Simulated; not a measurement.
# TiAl3: two normal modes frozen in, part 2 of 2

How does the energy of TiAl3 (I4/mmm, No. 139; 4 atoms in the cell) change over two coordinates at once? A grid of runs gives the map.

DFT PBE, scalar-relativistic, plane waves, PAW. Earlier steps stand in the parts before.

### Step 9. Point (0.000 Å, −0.028 Å)

File input.yaml:

```yaml
crystal:
  lattice:
    - [-1.9225789803, 1.9225789803, 4.31113511]
    - [1.9225789803, -1.9225789803, 4.31113511]
    - [1.9225789803, 1.9225789803, -4.31113511]
  atoms:
    - { symbol: Ti, position: [0.0, -0.0053219635, -0.0053219635] }
    - { symbol: Al, position: [0.5, 0.4947216973, -0.0052783027] }
    - { symbol: Al, position: [0.75, 0.2573599057, 0.5073599057] }
    - { symbol: Al, position: [0.25, 0.7573599057, 0.5073599057] }
basis:
  ecutwfc: 520.0
kpoints:
  mp_grid: { grid: [14, 14, 14] }
hamiltonian:
  xc: pbe
  pseudopotentials: { kind: paw, paw: { folder: soft_1 } }
scf:
  occupations: { method: gaussian, width: 0.15 }
output:
  forces: true
  stress: true
  eigenvalues: true
```

Started as:

```console
$ dft run input.yaml --threads 2 --pin off --max-ram 4096MiB --backend cpu --events-out ev --progress --plain --runs-dir out
```

Standard output (excerpt; [...] marks lines left out):

```text
Warning: RAYON_NUM_THREADS=2 ignored (pool sized by the plan → 2); use --threads N
[...]
Pseudopotentials: kind: paw
Pseudopotential: Ti, paw, valence charge 12, recommended cutoff 420 eV (normal), <dir>
Pseudopotential: Al, paw, valence charge 3, recommended cutoff 420 eV (normal), <dir>
Functional definition: PBE
[...]
Crystal: 4 atoms, lattice volume = 63.741 Å³
Basis set: ecut = 520 eV, 1737 PW (Γ), exchange–correlation on 80×80×80 points (8 copies of the dense FFT grid, shifted against one another)
Bands: 15, of which v1, the nominal top of the filled ones, is band 11 counted from 1 (10 counted from 0)
Symmetry: 4 space group operations
Space group: Imm2 (ITA 44), of the structure as read, at distance tolerance 4.0e-5 Å
k-points: 428 of 2744 (time reversal used)
[...]
SCF iter   1: F=—  HF=-4114.042285 eV  |F-HF|=—  |Δ(HF+E_count)|=         —  Δρ=2.88e-2  dr2=6.22e-1  ethr=3.10e-3  ⟨swp⟩=5.1  Hψ=32727  notcnv=0
[...]
SCF iter   7: F=-4113.770620 eV  HF=-4113.770620 eV  |F-HF|=4.43e-9  |Δ(HF+E_count)|=   2.60e-8  Δρ=3.21e-6  dr2=6.86e-9  ethr=4.76e-10  ⟨swp⟩=4.5  Hψ=25265  notcnv=0
[...]
SCF converged after 7 iterations
Free energy (F): -4113.770620 eV
[...]
E sigma→0 (E₀):  -4113.760662 eV
Entropy (-TS):   -0.019917 eV (-4.979 meV/atom)
Fermi energy:    9.463985 eV
[...]
--- Forces (eV/Å), atoms counted from 1 ---
  atom   1  Ti     0.17410965     0.00000000     0.00000000
  atom   2  Al     0.09738257     0.00000000     0.00000000
  atom   3  Al    -0.13574700     0.00000000    -0.00068162
  atom   4  Al    -0.13574700     0.00000000     0.00068162
[...]
--- Stress (GPa, compression-positive) ---
        0.076378       0.000000       0.000000
        0.000000       0.019555       0.000000
        0.000000       0.000000       0.013785
  P = ⅓ Tr σ = 0.0366 GPa (0.366 kbar)
--- Band table (eV; the first three rows and the last of 428) ---
  k-point 0: bands = ["-47.0144", "-23.3330", "-23.3328", "-23.2578", "-0.5633", "6.5990", "6.8471", "8.0884", "8.2503", "8.2521", "10.2802", "11.1704", "11.1712", "11.6781", "11.8051"]
[...]
```

Run time: 54 s. Hardware: 2 threads of Arm Neoverse N1, shared host; peak memory 0.85 GiB.

That is 7 meV from the zero.

### Step 10. Point (−0.048 Å, 0.000 Å)

File input.yaml:

```yaml
crystal:
  lattice:
    - [-1.9225789803, 1.9225789803, 4.31113511]
    - [1.9225789803, -1.9225789803, 4.31113511]
    - [1.9225789803, 1.9225789803, -4.31113511]
  atoms:
    - { symbol: Ti, position: [0.0030233561, 0.0030233561, 0.0] }
    - { symbol: Al, position: [0.4944330207, 0.4944330207, 0.0] }
    - { symbol: Al, position: [0.7501016747, 0.2501016747, 0.5] }
    - { symbol: Al, position: [0.2501016747, 0.7501016747, 0.5] }
basis:
  ecutwfc: 520.0
kpoints:
  mp_grid: { grid: [14, 14, 14] }
hamiltonian:
  xc: pbe
  pseudopotentials: { kind: paw, paw: { folder: soft_1 } }
scf:
  occupations: { method: gaussian, width: 0.15 }
output:
  forces: true
  stress: true
  eigenvalues: true
```

Started as:

```console
$ dft run input.yaml --threads 2 --pin off --max-ram 4096MiB --backend cpu --events-out ev --progress --plain --runs-dir out
```

Standard output (excerpt; [...] marks lines left out):

```text
[...]
SCF converged after 7 iterations
Free energy (F): -4113.770550 eV
[...]
E sigma→0 (E₀):  -4113.760558 eV
Entropy (-TS):   -0.019984 eV (-4.996 meV/atom)
Fermi energy:    9.463798 eV
[...]
--- Forces (eV/Å), atoms counted from 1 ---
  atom   1  Ti    -0.00000000     0.00000000    -0.17581100
  atom   2  Al    -0.00000000     0.00000000     0.18297992
  atom   3  Al     0.00000000    -0.00000000    -0.00358315
  atom   4  Al    -0.00000000     0.00000000    -0.00358315
[...]
--- Stress (GPa, compression-positive) ---
        0.065508      -0.000000      -0.000000
       -0.000000       0.065508       0.000000
       -0.000000       0.000000      -0.026250
  P = ⅓ Tr σ = 0.0349 GPa (0.349 kbar)
--- Band table (eV; the first three rows and the last of 244) ---
  k-point 0: bands = ["-47.0157", "-23.3339", "-23.3339", "-23.2594", "-0.5651", "6.5964", "6.8542", "8.0888", "8.2450", "8.2450", "10.2828", "11.1764", "11.1764", "11.6797", "11.8089"]
[...]
```

It took 31 s on 2 threads of Arm Neoverse N1, shared host; peak memory 0.63 GiB.

That is 7 meV from the zero.

### Step 11. The run at (−0.096 Å, −0.028 Å)

File input.yaml:

```yaml
crystal:
  lattice:
    - [-1.9225789803, 1.9225789803, 4.31113511]
    - [1.9225789803, -1.9225789803, 4.31113511]
    - [1.9225789803, 1.9225789803, -4.31113511]
  atoms:
    - { symbol: Ti, position: [0.0060467121, 0.0007247486, -0.0053219635] }
    - { symbol: Al, position: [0.4888660414, 0.4835877386, -0.0052783027] }
    - { symbol: Al, position: [0.7502033495, 0.2575632552, 0.5073599057] }
    - { symbol: Al, position: [0.2502033495, 0.7575632552, 0.5073599057] }
basis:
  ecutwfc: 520.0
kpoints:
  mp_grid: { grid: [14, 14, 14] }
hamiltonian:
  xc: pbe
  pseudopotentials: { kind: paw, paw: { folder: soft_1 } }
scf:
  occupations: { method: gaussian, width: 0.15 }
output:
  forces: true
  stress: true
  eigenvalues: true
  write_density: true
  write_potential: true
  elf: true
  volumetric_format: npy
```

Started as:

```console
$ dft run input.yaml --threads 2 --pin off --max-ram 4096MiB --backend cpu --events-out ev --progress --plain --runs-dir out
```

Standard output:

```text
[... 32 lines left out ...]
SCF 1 converged in 7 iterations: F = -4113.743666 eV  dr2 = 7.03e-9
SCF converged after 7 iterations
Free energy (F): -4113.743666 eV
Harris-Foulkes:  -4113.743666 eV  (|F-HF|=4.57e-9)
Internal energy: -4113.723594 eV  (E = F + TS)
E sigma→0 (E₀):  -4113.733630 eV
Entropy (-TS):   -0.020072 eV (-5.018 meV/atom)
Fermi energy:    9.461520 eV
--- Per-component energies (eV) ---
  E_band       = -155.242586
  E_kinetic    = 350.043417
  E_local      = -1254.670151  (includes V_loc(G=0)·N_el)
  E_nonlocal   = 92.041479
  E_hartree    = 538.108856
  E_xc         = -230.245131
  E_vxc        = -234.320852  (∫ρ·V_xc dr)
  E_paw        = -2450.977358  (= ΣΔE_a)
  E_vpaw       = -184.551465  (= ΣTr[D̂ρ^β])
  E_aug_tail   = -0.000022  (compensation charges beyond the density's cutoff)
  E_ewald      = -1158.024685
  E_smearing   = -0.020072  (= −TS)
  E_closure    = -0.000000  (closes the sum)
  Σ components = -4113.743666   (vs F -4113.743666, Δ=0.00e0)
--- Forces (eV/Å), atoms counted from 1 ---
  atom   1  Ti     0.17529344     0.00000000    -0.35320162
  atom   2  Al     0.10251353     0.00000000     0.37171637
  atom   3  Al    -0.10609327     0.00000000    -0.00981150
  atom   4  Al    -0.17171534     0.00000000    -0.00869863
  max |Σ_I F_I| component: 4.63e-6 eV/Å
--- Stress (GPa, compression-positive) ---
        0.240297       0.000000       0.053720
        0.000000       0.182015       0.000000
        0.053720       0.000000       0.226837
  P = ⅓ Tr σ = 0.2164 GPa (2.164 kbar)
--- Band table (eV; the first three rows and the last of 744) ---
  k-point 0: bands = ["-47.0186", "-23.3364", "-23.3362", "-23.2630", "-0.5714", "6.5875", "6.8697", "8.0948", "8.2291", "8.2310", "10.2897", "11.1908", "11.1916", "11.6609", "11.7815"]
  k-point 1: bands = ["-47.0185", "-23.3376", "-23.3373", "-23.2628", "-0.4663", "6.6655", "6.8198", "7.8824", "7.9973", "8.2195", "9.8222", "11.3005", "11.3310", "11.4863", "12.0849"]
  k-point 2: bands = ["-47.0182", "-23.3411", "-23.3404", "-23.2623", "-0.1535", "6.6204", "6.9387", "7.2072", "7.7155", "8.1972", "8.9389", "11.3162", "11.4898", "11.5186", "12.4448"]
  k-point 743: bands = ["-47.0185", "-23.3366", "-23.3364", "-23.2657", "0.9968", "1.9584", "7.4886", "8.5206", "8.5233", "9.2241", "10.1513", "10.1531", "10.4054", "12.4848", "14.0300"]
```

It took 2.2 min on 2 threads of Arm Neoverse N1, shared host; peak memory 1.2 GiB.

The maps below are laid out on this run's own conventional cell (a, b, c = 9.441, 3.845, 3.845 Å).

Density in a lattice plane of the grid's cell (edges 9.44 and 3.85 Å, at 0.000 of the third edge), which holds Ti and Al.

Ten even steps from ' ' (0.05 e/Å³) to '@' (12.09 e/Å³):
```
==..                                        ..==
                                                
                                                
                                                
                                                
                                                
====                                          ..
@@++                                        ..##
```
Columns run along the first of these edges and rows up along the second, over one cell in 24 and 8 even steps from the bottom left corner. Atoms in the plane (fractional): Ti at (0.99, 1.00), Al at (0.51, 0.52), Al at (0.25, 0.74), Al at (0.75, 0.24).

ELF in the same plane.

Values, 6 rows by 12 columns:
```
0.58 0.15 0.58 0.07 0.39 0.62 0.64 0.70 0.43 0.41 0.27 0.50
0.12 0.52 0.33 0.14 0.56 0.66 0.26 0.21 0.24 0.38 0.46 0.12
0.41 0.52 0.59 0.49 0.37 0.35 0.86 0.21 0.40 0.52 0.62 0.54
0.11 0.14 0.53 0.38 0.18 0.37 0.32 0.68 0.55 0.07 0.39 0.53
0.62 0.37 0.34 0.35 0.35 0.64 0.63 0.59 0.33 0.14 0.62 0.12
0.54 0.36 0.49 0.49 0.57 0.60 0.41 0.61 0.57 0.52 0.49 0.54
```
Columns run along the first of these edges and rows up along the second, over one cell in 12 and 6 even steps from the bottom left corner. Atoms in the plane (fractional): Ti at (0.99, 1.00), Al at (0.51, 0.52), Al at (0.25, 0.74), Al at (0.75, 0.24).

Both are smooth fields of the valence electrons: close to the nuclei they are not physical.

The highest ELF values outside the cores: 0.71 beside Al, off the lines to its neighbours, 1.2 Å from Al.

On the map this point reads 34 meV.

### Step 12. The run at (0.000 Å, −0.085 Å)

File input.yaml:

```yaml
crystal:
  lattice:
    - [-1.9225789803, 1.9225789803, 4.31113511]
    - [1.9225789803, -1.9225789803, 4.31113511]
    - [1.9225789803, 1.9225789803, -4.31113511]
  atoms:
    - { symbol: Ti, position: [0.0, -0.0159846962, -0.0159846962] }
    - { symbol: Al, position: [0.5, 0.4841464405, -0.0158535595] }
    - { symbol: Al, position: [0.75, 0.2721057238, 0.5221057238] }
    - { symbol: Al, position: [0.25, 0.7721057238, 0.5221057238] }
basis:
  ecutwfc: 520.0
kpoints:
  mp_grid: { grid: [14, 14, 14] }
hamiltonian:
  xc: pbe
  pseudopotentials: { kind: paw, paw: { folder: soft_1 } }
scf:
  occupations: { method: gaussian, width: 0.15 }
output:
  forces: true
  stress: true
  eigenvalues: true
```

Started as:

```console
$ dft run input.yaml --threads 2 --pin off --max-ram 4096MiB --backend cpu --events-out ev --progress --plain --runs-dir out
```

Standard output (excerpt; [...] marks lines left out):

```text
[...]
SCF converged after 7 iterations
Free energy (F): -4113.717450 eV
[...]
E sigma→0 (E₀):  -4113.707591 eV
Entropy (-TS):   -0.019719 eV (-4.930 meV/atom)
Fermi energy:    9.460485 eV
[...]
--- Forces (eV/Å), atoms counted from 1 ---
  atom   1  Ti     0.52505578     0.00000000     0.00000000
  atom   2  Al     0.29460594     0.00000000     0.00000000
  atom   3  Al    -0.40983345     0.00000000    -0.00632255
  atom   4  Al    -0.40983345     0.00000000     0.00632255
[...]
--- Stress (GPa, compression-positive) ---
        0.481813       0.000000       0.000000
        0.000000      -0.022114       0.000000
        0.000000       0.000000       0.764337
  P = ⅓ Tr σ = 0.4080 GPa (4.080 kbar)
--- Band table (eV; the first three rows and the last of 428) ---
  k-point 0: bands = ["-47.0121", "-23.3326", "-23.3307", "-23.2562", "-0.5647", "6.5946", "6.8382", "8.0977", "8.2496", "8.2663", "10.2788", "11.1643", "11.1710", "11.6031", "11.7648"]
[...]
```

Wall time 54 s (2 threads of Arm Neoverse N1, shared host); peak memory 0.85 GiB.

Energy on the map's scale: 60 meV.

### Step 13. Grid point (−0.096 Å, −0.085 Å)

File input.yaml:

```yaml
crystal:
  lattice:
    - [-1.9225789803, 1.9225789803, 4.31113511]
    - [1.9225789803, -1.9225789803, 4.31113511]
    - [1.9225789803, 1.9225789803, -4.31113511]
  atoms:
    - { symbol: Ti, position: [0.0060467121, -0.009937984, -0.0159846962] }
    - { symbol: Al, position: [0.4888660414, 0.4730124819, -0.0158535595] }
    - { symbol: Al, position: [0.7502033495, 0.2723090733, 0.5221057238] }
    - { symbol: Al, position: [0.2502033495, 0.7723090733, 0.5221057238] }
basis:
  ecutwfc: 520.0
kpoints:
  mp_grid: { grid: [14, 14, 14] }
hamiltonian:
  xc: pbe
  pseudopotentials: { kind: paw, paw: { folder: soft_1 } }
scf:
  occupations: { method: gaussian, width: 0.15 }
output:
  forces: true
  stress: true
  eigenvalues: true
```

Started as:

```console
$ dft run input.yaml --threads 2 --pin off --max-ram 4096MiB --backend cpu --events-out ev --progress --plain --runs-dir out
```

Standard output (excerpt; [...] marks lines left out):

```text
Warning: RAYON_NUM_THREADS=2 ignored (pool sized by the plan → 2); use --threads N
[...]
Pseudopotentials: kind: paw
Pseudopotential: Ti, paw, valence charge 12, recommended cutoff 420 eV (normal), <dir>
Pseudopotential: Al, paw, valence charge 3, recommended cutoff 420 eV (normal), <dir>
Functional definition: PBE
[...]
Crystal: 4 atoms, lattice volume = 63.741 Å³
Basis set: ecut = 520 eV, 1737 PW (Γ), exchange–correlation on 80×80×80 points (8 copies of the dense FFT grid, shifted against one another)
Bands: 15, of which v1, the nominal top of the filled ones, is band 11 counted from 1 (10 counted from 0)
Symmetry: 2 space group operations
Space group: Cm (ITA 8), of the structure as read, at distance tolerance 4.0e-5 Å
k-points: 744 of 2744 (time reversal used)
[...]
SCF iter   1: F=—  HF=-4113.963734 eV  |F-HF|=—  |Δ(HF+E_count)|=         —  Δρ=2.90e-2  dr2=6.27e-1  ethr=3.10e-3  ⟨swp⟩=5.1  Hψ=56857  notcnv=0
[...]
SCF iter   7: F=-4113.689260 eV  HF=-4113.689260 eV  |F-HF|=4.48e-9  |Δ(HF+E_count)|=   2.56e-8  Δρ=3.27e-6  dr2=7.14e-9  ethr=4.76e-10  ⟨swp⟩=4.4  Hψ=42010  notcnv=0
[...]
SCF converged after 7 iterations
Free energy (F): -4113.689260 eV
[...]
E sigma→0 (E₀):  -4113.679320 eV
Entropy (-TS):   -0.019879 eV (-4.970 meV/atom)
Fermi energy:    9.457986 eV
[...]
--- Forces (eV/Å), atoms counted from 1 ---
  atom   1  Ti     0.52861560     0.00000000    -0.36475504
  atom   2  Al     0.31017629     0.00000000     0.39112683
  atom   3  Al    -0.32057473     0.00000000    -0.01836555
  atom   4  Al    -0.51822258     0.00000000    -0.00800147
[...]
--- Stress (GPa, compression-positive) ---
        0.652490       0.000000       0.165119
        0.000000       0.135500       0.000000
        0.165119       0.000000       0.986738
  P = ⅓ Tr σ = 0.5916 GPa (5.916 kbar)
--- Band table (eV; the first three rows and the last of 744) ---
  k-point 0: bands = ["-47.0164", "-23.3360", "-23.3341", "-23.2614", "-0.5728", "6.5828", "6.8611", "8.1040", "8.2285", "8.2454", "10.2882", "11.1840", "11.1914", "11.5852", "11.7436"]
[...]
```

Run time: 94 s. Hardware: 2 threads of Arm Neoverse N1, shared host; peak memory 1.2 GiB.

That is 88 meV from the zero.

### Step 14. The map

16 points were computed, 33 more follow by symmetry. Energies in meV, from the relaxed high-symmetry cell:

```csv
"amplitude of mode 5 (220 cm⁻¹), largest displacement (Å) ↓, amplitude of mode 4 (196 cm⁻¹), largest displacement (Å) →",−0.144,−0.096,−0.048,0.000,0.048,0.096,0.144
0.085,124,88,67,60,67,88,124
0.057,89,54,33,27,33,54,89
0.028,68,34,13,7,13,34,68
0.000,61,27,7,0,7,27,61
−0.028,68,34,13,7,13,34,68
−0.057,89,54,33,27,33,54,89
−0.085,124,88,67,60,67,88,124
```

The pressure (GPa) at each point:

| amplitude of mode 5 (220 cm⁻¹), largest displacement (Å) ↓, amplitude of mode 4 (196 cm⁻¹), largest displacement (Å) → | −0.144 | −0.096 | −0.048 | 0.000 | 0.048 | 0.096 | 0.144 |
| --- | --- | --- | --- | --- | --- | --- | --- |
| 0.085 | 0.82 | 0.59 | 0.45 | 0.41 | 0.45 | 0.59 | 0.82 |
| 0.057 | 0.58 | 0.36 | 0.22 | 0.18 | 0.22 | 0.36 | 0.58 |
| 0.028 | 0.44 | 0.22 | 0.08 | 0.04 | 0.08 | 0.22 | 0.44 |
| 0.000 | 0.40 | 0.17 | 0.04 | −0.01 | 0.04 | 0.17 | 0.40 |
| −0.028 | 0.44 | 0.22 | 0.08 | 0.04 | 0.08 | 0.22 | 0.44 |
| −0.057 | 0.58 | 0.36 | 0.22 | 0.18 | 0.22 | 0.36 | 0.58 |
| −0.085 | 0.82 | 0.59 | 0.45 | 0.41 | 0.45 | 0.59 | 0.82 |

### Step 15. Results

What follows sums up all 2 parts.

```
                                                           quantity                                                                                   value
                                                       lowest point                                                               (0.000 Å, 0.000 Å), 0 meV
                                             highest computed point                                          (−0.144 Å, −0.085 Å), 124 meV above the lowest
                                                              modes                                                                   12 from 0 to 342 cm⁻¹
                                                     pressure (GPa)  −0.01 at (0.000 Å, 0.000 Å) to 0.82 at (−0.144 Å, −0.085 Å); −0.01 at the lowest point
                                                time for all points                                                        20 min on 2 threads, shared host
                        step 6, run with xc pbesol (against step 5)                                       converged; the pressure goes from 0.8 to -1.7 GPa
step 8, run with n_extra_bands 4, ecutwfc left out (against step 7)                                                                           +0.6 meV/atom
```

In words: The cell is stable against its own zone-centre modes, which says nothing of other wave vectors. The lowest computed point is at (0.000 Å, 0.000 Å), which is the relaxed high-symmetry cell itself. The grid shows no well of another kind. The highest computed point, (−0.144 Å, −0.085 Å), lies 124 meV above the lowest. Round the minimum the two coordinates are nearly uncoupled.
